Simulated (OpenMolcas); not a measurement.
# Lu²⁺ among point charges: CASSCF and CASPT2 levels and susceptibility

Aim: the splitting of the states of Lu²⁺ in the field of 8 point charges, its lowest levels with spin-orbit coupling and its magnetic susceptibility.

Program: OpenMolcas 26.06. Level of theory: state-averaged CASSCF and CASPT2, spin-orbit coupling by RASSI with atomic mean-field integrals. These are calculated values, not measurements, unless marked.

## (1) What is computed

| Property | Result |
| --- | --- |
| Species | Lu²⁺ (lutetium, Z = 71, 69 electrons) |
| Basis | ANO-RCC-VDZP [7s6p4d2f1g], 68 functions |
| Scalar Hamiltonian | DKH2, point nucleus |
| Inactive shells | 1s 2s 2p 3s 3p 3d 4s 4p 4d 4f 5s 5p |
| Active space | 1 electron in 5 orbitals (5d) |
| Some configurations of this space | 5d |
| Orbitals | optimised for each spin and parity, averaged over all roots |

The outer shells:

5d
```
5d [↑ ][  ][  ][  ][  ]
```

The ion sits among 8 point charges of -1.2 e arranged as a cube (Oh), 2.37 Å from the ion.

The work runs as a chain of OpenMolcas steps in one folder; each step below is one input file. Labels, J, g values, rates, χT and fits are worked out afterwards by a script from the matrices that RASSI stores. The input lists half of the charges; inversion (Group=XYZ) makes the rest.

## (2) Basis and integrals

Input file a.inp:

```
&GATEWAY
Coord
1

Lu 0.0 0.0 0.0
Basis=ANO-RCC-VDZP
Group=XYZ
NoMove
AngMom=0.0 0.0 0.0
AMFI
XField
4 Angstrom 0
1.368320 1.368320 1.368320 -1.200000
1.368320 1.368320 -1.368320 -1.200000
1.368320 -1.368320 1.368320 -1.200000
1.368320 -1.368320 -1.368320 -1.200000
&SEWARD
```

Started as:

```sh
> OMP_NUM_THREADS=1 MOLCAS_MEM=1689 MOLCAS_PROJECT=a pymolcas a.inp > a.log
```

What it wrote:

```text
Basis set label: LU.ANO-RCC...7S6P4D2F1G.

      Electronic valence basis set:
      ------------------
      Associated Effective Charge  71.000000 au
      Associated Actual Charge     71.000000 au
      Nuclear Model: Point charge

      Shell  nPrim  nBasis  Cartesian Spherical Contaminant
         s      25       7        X
         p      22       6        X
         d      15       4                 X
         f      11       2                 X
         g       4       1                 X
                  Relativistic Douglas-Kroll-Hess integrals:
                    - DKH order of Hamiltonian: 2
                    - DKH order of Properties : 0
                  Atomic mean-field integrals
```

## (3) Reference wave functions, doublets of even parity, 5 roots

Input file a.inp:

```
&RASSCF
FileOrb=start.orb
Symmetry=1
Spin=2
nActEl=1 0 0
Inactive=15 19
Ras2=5 0
CIRoot=5 5 1
SDav=5
CIMx=300
Iter=120 100
PrWF=0.3
OrbListing=Nothing
MaxOrb=0
>>> COPY $Project.JobIph JOB001
```

Started as:

```sh
> OMP_NUM_THREADS=1 MOLCAS_MEM=1689 MOLCAS_PROJECT=a pymolcas a.inp > a.log
```

start.orb holds the contracted functions of the basis, ordered by shell, or the orbitals of the step before.

What it wrote, cut to the lines that bear on the results:

```text
[...]
      Number of active orbitals                  5
[...]
      Spin quantum number                      0.5
[...]
      Active orbitals                            5   0
[...]
      Number of CSFs                             5
      Number of root(s) required                 5
[...]
      Convergence after 12 iterations
[...]
      Natural orbitals and occupation numbers for root  1
      sym 1:   0.000000   0.000000   0.000000   0.000000   1.000000
      Natural orbitals and occupation numbers for root  2
      sym 1:   0.000000   0.000000   1.000000   0.000000   0.000000
      Natural orbitals and occupation numbers for root  3
      sym 1:   1.000000   0.000000   0.000000   0.000000   0.000000
::    RASSCF root number  1 Total energy: -14553.28027340
::    RASSCF root number  2 Total energy: -14553.28027340
::    RASSCF root number  3 Total energy: -14553.19487290
::    RASSCF root number  4 Total energy: -14553.19487290
::    RASSCF root number  5 Total energy: -14553.19487290
```

## (4) RASSI: spin-orbit coupling between the states

Input file a.inp:

```
&RASSI
NrOfJobIphs=1 5
1 2 3 4 5
IphNames
JOB001
EJob
SpinOrbit
DIPRint=1.0
SOCoupling=1000.0
Subsets=2
Property=9
'ANGMOM' 1 'ANGMOM' 2 'ANGMOM' 3 'MLTPL  1' 1 'MLTPL  1' 2 'MLTPL  1' 3
'AMFI' 1 'AMFI' 2 'AMFI' 3
SOProperty=3
'ANGMOM' 1 'ANGMOM' 2 'ANGMOM' 3
```

What it wrote, cut to the lines that bear on the results:

```text
SPIN-FREE ENERGIES:
  (Shifted by EMIN (a.u.) =     -14553.2802733970)
 SF State       Relative EMIN(au)   Rel lowest level(eV)    D:o, cm**(-1)      L_eff
     1             0.0000000000        0.0000000000              0.0000         2.0
     2             0.0000000000        0.0000000000              0.0000         2.0
     3             0.0854004995        2.3238659781          18743.2432         2.0
     4             0.0854004995        2.3238659781          18743.2432         2.0
     5             0.0854004995        2.3238659781          18743.2432         2.0
     Dipole printing threshold changed to   1.00000000E+00
Eigenvalues of complex Hamiltonian:
   -----------------------------------
  (Shifted by EMIN (a.u.) =     -14553.2802733970)
 SO State       Relative EMIN(au)   Rel lowest level(eV)    D:o, cm**(-1)     J-value
     1            -0.0003063160        0.0000000000              0.0000         1.5
     2            -0.0003063160        0.0000000000              0.0000         1.4
     3            -0.0003063160        0.0000000000              0.0000         1.8
     4            -0.0003063160        0.0000000000              0.0000         1.8
     5             0.0832342161        2.2732536852          18335.0275         1.8
     6             0.0832342161        2.2732536852          18335.0275         1.8
     7             0.0832342161        2.2732536852          18335.0275         1.3
     8             0.0832342161        2.2732536852          18335.0275         1.3
     9             0.0903456985        2.4667669803          19895.8175         2.0
    10             0.0903456985        2.4667669803          19895.8175         2.0
Weights of the five most important spin-orbit-free states for each spin-orbit state.
[...]
```

These steps took 2 s in all on 1 thread of Arm Neoverse V1, shared host.

States without spin-orbit coupling:

```csv
state,degeneracy,E (cm-1),free-ion L (%)
2E,2,0,D (100)
2T2,3,18743,D (100)
```

With spin-orbit coupling:

| E (cm-1) | Degeneracy | Label | 2S+1 | g |
| --- | --- | --- | --- | --- |
| 0.0 | 4 | Γ8 | 2 |  |
| 18335 | 4 | Γ8 | 2 |  |
| 19896 | 2 | Γ7 | 2 | 2.00 2.00 2.00 |

Principal g values are given for doublets only; a zero marks a field direction without first-order Zeeman splitting.

Powder χT (cm³ K/mol): 0.31 at 2 K, 0.31 at 5 K, 0.31 at 10 K, 0.31 at 20 K, 0.31 at 50 K, 0.31 at 100 K, 0.32 at 150 K, 0.32 at 200 K, 0.32 at 250 K, 0.32 at 300 K.

A ligand-field fit to the states below 45000 cm-1 gives 10Dq = -18743 cm-1, the gap between the two states.

## (5) CASPT2: IPEA 0.25, imaginary shift 0.1 (closed shells correlated: 4f 5s 5p)

Input file a.inp:

```
>>> COPY JOB001 $Project.JobIph
&CASPT2
Multistate=5 1 2 3 4 5
NoMult
Frozen=14 9
IPEA=0.25
Imaginary=0.1
MaxIter=60
WThr=0.0 0.3 0.05
PrWF=0.5
NoMix
```

What it wrote:

```text
Orbital specifications:
      -----------------------

      Symmetry species                           1   2
                                                ag  au
      Frozen orbitals                           14   9
      Inactive orbitals                          1  10
      Active orbitals                            5   0
      Secondary orbitals                        16  13
      Deleted orbitals                           0   0
      Number of basis functions                 36  32
Type of calculation                        SS-CASPT2
      Fock operator                              state-specific
      IPEA shift                                 0.25
      Real shift                                 0.00
      Imaginary shift                            0.10
      The input orbitals will be transformed to quasi-canonical
Reference energy:      -14553.2802733970
      E2 (Non-variational):      -0.9976577472
      Shift correction:          -0.0001868387
      E2 (Variational):          -0.9978445859
      Total energy:          -14554.2781179829
      Residual norm:              0.0000001960
      Reference weight:           0.89707
      Contributions to the CASPT2 correlation energy
      Active & Virtual Only:         -0.0000000004
      One Inactive Excited:          -0.0225170677
      Two Inactive Excited:          -0.9751406791
Reference energy:      -14553.2802733970
      E2 (Non-variational):      -0.9976530597
      Shift correction:          -0.0001868129
      E2 (Variational):          -0.9978398726
      Total energy:          -14554.2781132695
      Residual norm:              0.0000001954
      Reference weight:           0.89707
      Contributions to the CASPT2 correlation energy
      Active & Virtual Only:         -0.0000000004
      One Inactive Excited:          -0.0225122157
      Two Inactive Excited:          -0.9751408436
::    CASPT2 Root  1     Total energy: -14554.27811798
::    CASPT2 Root  2     Total energy: -14554.27811327
::    CASPT2 Root  3     Total energy: -14554.19479396
::    CASPT2 Root  4     Total energy: -14554.19479588
::    CASPT2 Root  5     Total energy: -14554.19467099
```

This run took 0.92 s in all on 1 thread of Arm Neoverse V1, shared host.

SS-CASPT2: lowest energy less the reference's lowest, -0.9978 hartree; reference weights 0.897.

Spin-free states, with their symmetry labels:

```csv
state,degeneracy,E (cm-1),free-ion L (%)
2E,2,0,D (100)
2T2,3,18296,D (100)
```

With spin-orbit coupling:

```tsv
E (cm-1)	Degeneracy	Label	2S+1	g
0	4	Γ8	2	
17890	4	Γ8	2	
19450	2	Γ7	2	2.00 2.00 2.00
```

Powder χT (cm³ K/mol): 0.31 at 2 K, 0.31 at 5 K, 0.31 at 10 K, 0.31 at 20 K, 0.31 at 50 K, 0.31 at 100 K, 0.31 at 150 K, 0.32 at 200 K, 0.32 at 250 K, 0.32 at 300 K.

A ligand-field fit to the states below 45000 cm-1 gives 10Dq = -18296 cm-1, the gap between the two states.

## (6) The methods side by side

A. CASSCF
B. SS-CASPT2, IPEA 0.25, imaginary shift 0.1 (closed shells correlated: 4f 5s 5p)

```csv
method,ground state,first state of that spin (cm-1),first gap with spin-orbit (cm-1),χT at 300 K
A,2E,2T2 18740,18335.0,0.32
B,2E,2T2 18300,17891.0,0.32
```

## (7) Summary of results

| quantity | value |
| --- | --- |
| method | SS-CASPT2, IPEA 0.25, imaginary shift 0.1 (closed shells correlated: 4f 5s 5p) |
| spin-free ground state | 2E, 2-fold in its orbital part |
| first state of the same spin within the active space | 2T2 at 18300 cm⁻¹ |
| lowest level | 4-fold Γ8 |
| next level | 17891.0 cm⁻¹ |
| χT at 300 K | 0.32 cm³ K/mol |
| effective moment at 300 K | 1.61 μB |

Cost by method:

```csv
method,time of its own steps,time with the reference
A. CASSCF,2 s,2 s
"B. SS-CASPT2, IPEA 0.25, imaginary shift 0.1, +4f 5s 5p",0.92 s,2.9 s
```

Times are of one thread on a shared host.

In words: The spin-free ground state (2E) comes to 100 % from free-ion D terms and keeps the highest spin of the shell. χT at 300 K is 0.32, against 0.38 cm³ K/mol for the spin alone, so orbital moment lowers it. A ligand-field fit to the states below 45000 cm-1 gives 10Dq = -18296 cm-1, the gap between the two states. CASPT2 does not keep the components of a term degenerate, and the means are used. The free ion's ground configuration, as NIST lists it, lies outside this active space, so the lowest level here need not be the ground level. An orbital doublet at a regular site is open to a Jahn-Teller distortion, which this geometry leaves out. The field of point charges can differ much from that of real complexes. This is an electrostatic model: the charges have no orbitals.
